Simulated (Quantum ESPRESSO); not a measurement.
# CoIr under changes of volume

One of the cells (12.708 Å³/atom); the others are scaled copies at fixed shape and fractional positions:

```
CELL_PARAMETERS angstrom
2.67464 0.00000 0.00000
-1.33732 2.31631 0.00000
0.00000 0.00000 4.10252
ATOMIC_POSITIONS crystal
Ir 0.66667 0.33333 0.50000
Co 0.00000 0.00000 0.00000
```

The cell comes from a database or a generator and needn't be the stable form of this composition.

```yaml
Program: Quantum ESPRESSO 7.5
Functional: LDA
Potentials_or_basis: GBRV 1.5 LDA
Cutoff: 762 eV
Density_cutoff: 6095 eV
k_mesh: 11 × 11 × 7
Occupations: fermi-dirac, width 0.05 eV
Spin: collinear spin, ferromagnetic start
Starting_moments: "[0.6, 2.0] μB"
```

| volume (Å³/atom) | energy over the lowest point (meV/atom) | pressure (GPa) | moment (μB per cell) |
| --- | --- | --- | --- |
| 11.946 | 3.42 | 5.0 | 1.39 |
| 12.200 | 0.00 | -1.5 | 1.53 |
| 12.454 | 6.06 | -7.1 | 1.69 |
| 12.708 | ? | ? | ? |
| 12.962 | 42.07 | -16.7 | 1.93 |
| 13.216 | 70.81 | -20.7 | 2.02 |
| 13.471 | 105.62 | -24.4 | 2.11 |

Q: What does the run at 12.708 Å³/atom give?

A: Energy over the lowest point 20.23 meV/atom; pressure -12.1 GPa; moment 1.82 μB per cell.

Worked out: A Birch-Murnaghan fit of order 3 (a polynomial in V^(-2/3)) to the other rows has its minimum at 12.16 Å³/atom with B0 = V·E''(V) = 285 GPa and B' = 4.1 at fixed shape and positions, which overstates the stiffness. It gives 20.30 meV/atom at 12.708 Å³/atom, against the run's 20.23, and -dE/dV = -11.5 GPa, against -12.1. A parabola through the other rows of the moment, of slope 0.475 μB per Å³/atom there, gives 1.81 μB, against the run's 1.82.

Energies are extrapolated to zero smearing.

Cost: 7 timed runs behind this (LDA single point; inputs of 2 atoms) needed 49 to 66 s of wall time each (median 56 s), on 2 MPI ranks of Intel Xeon at 2.7 GHz. Launch command: `OMP_NUM_THREADS=1 mpirun -n 2 pw.x -nk 2 -in pw.in > pw.out`. The hosts were shared, so the times are rough.
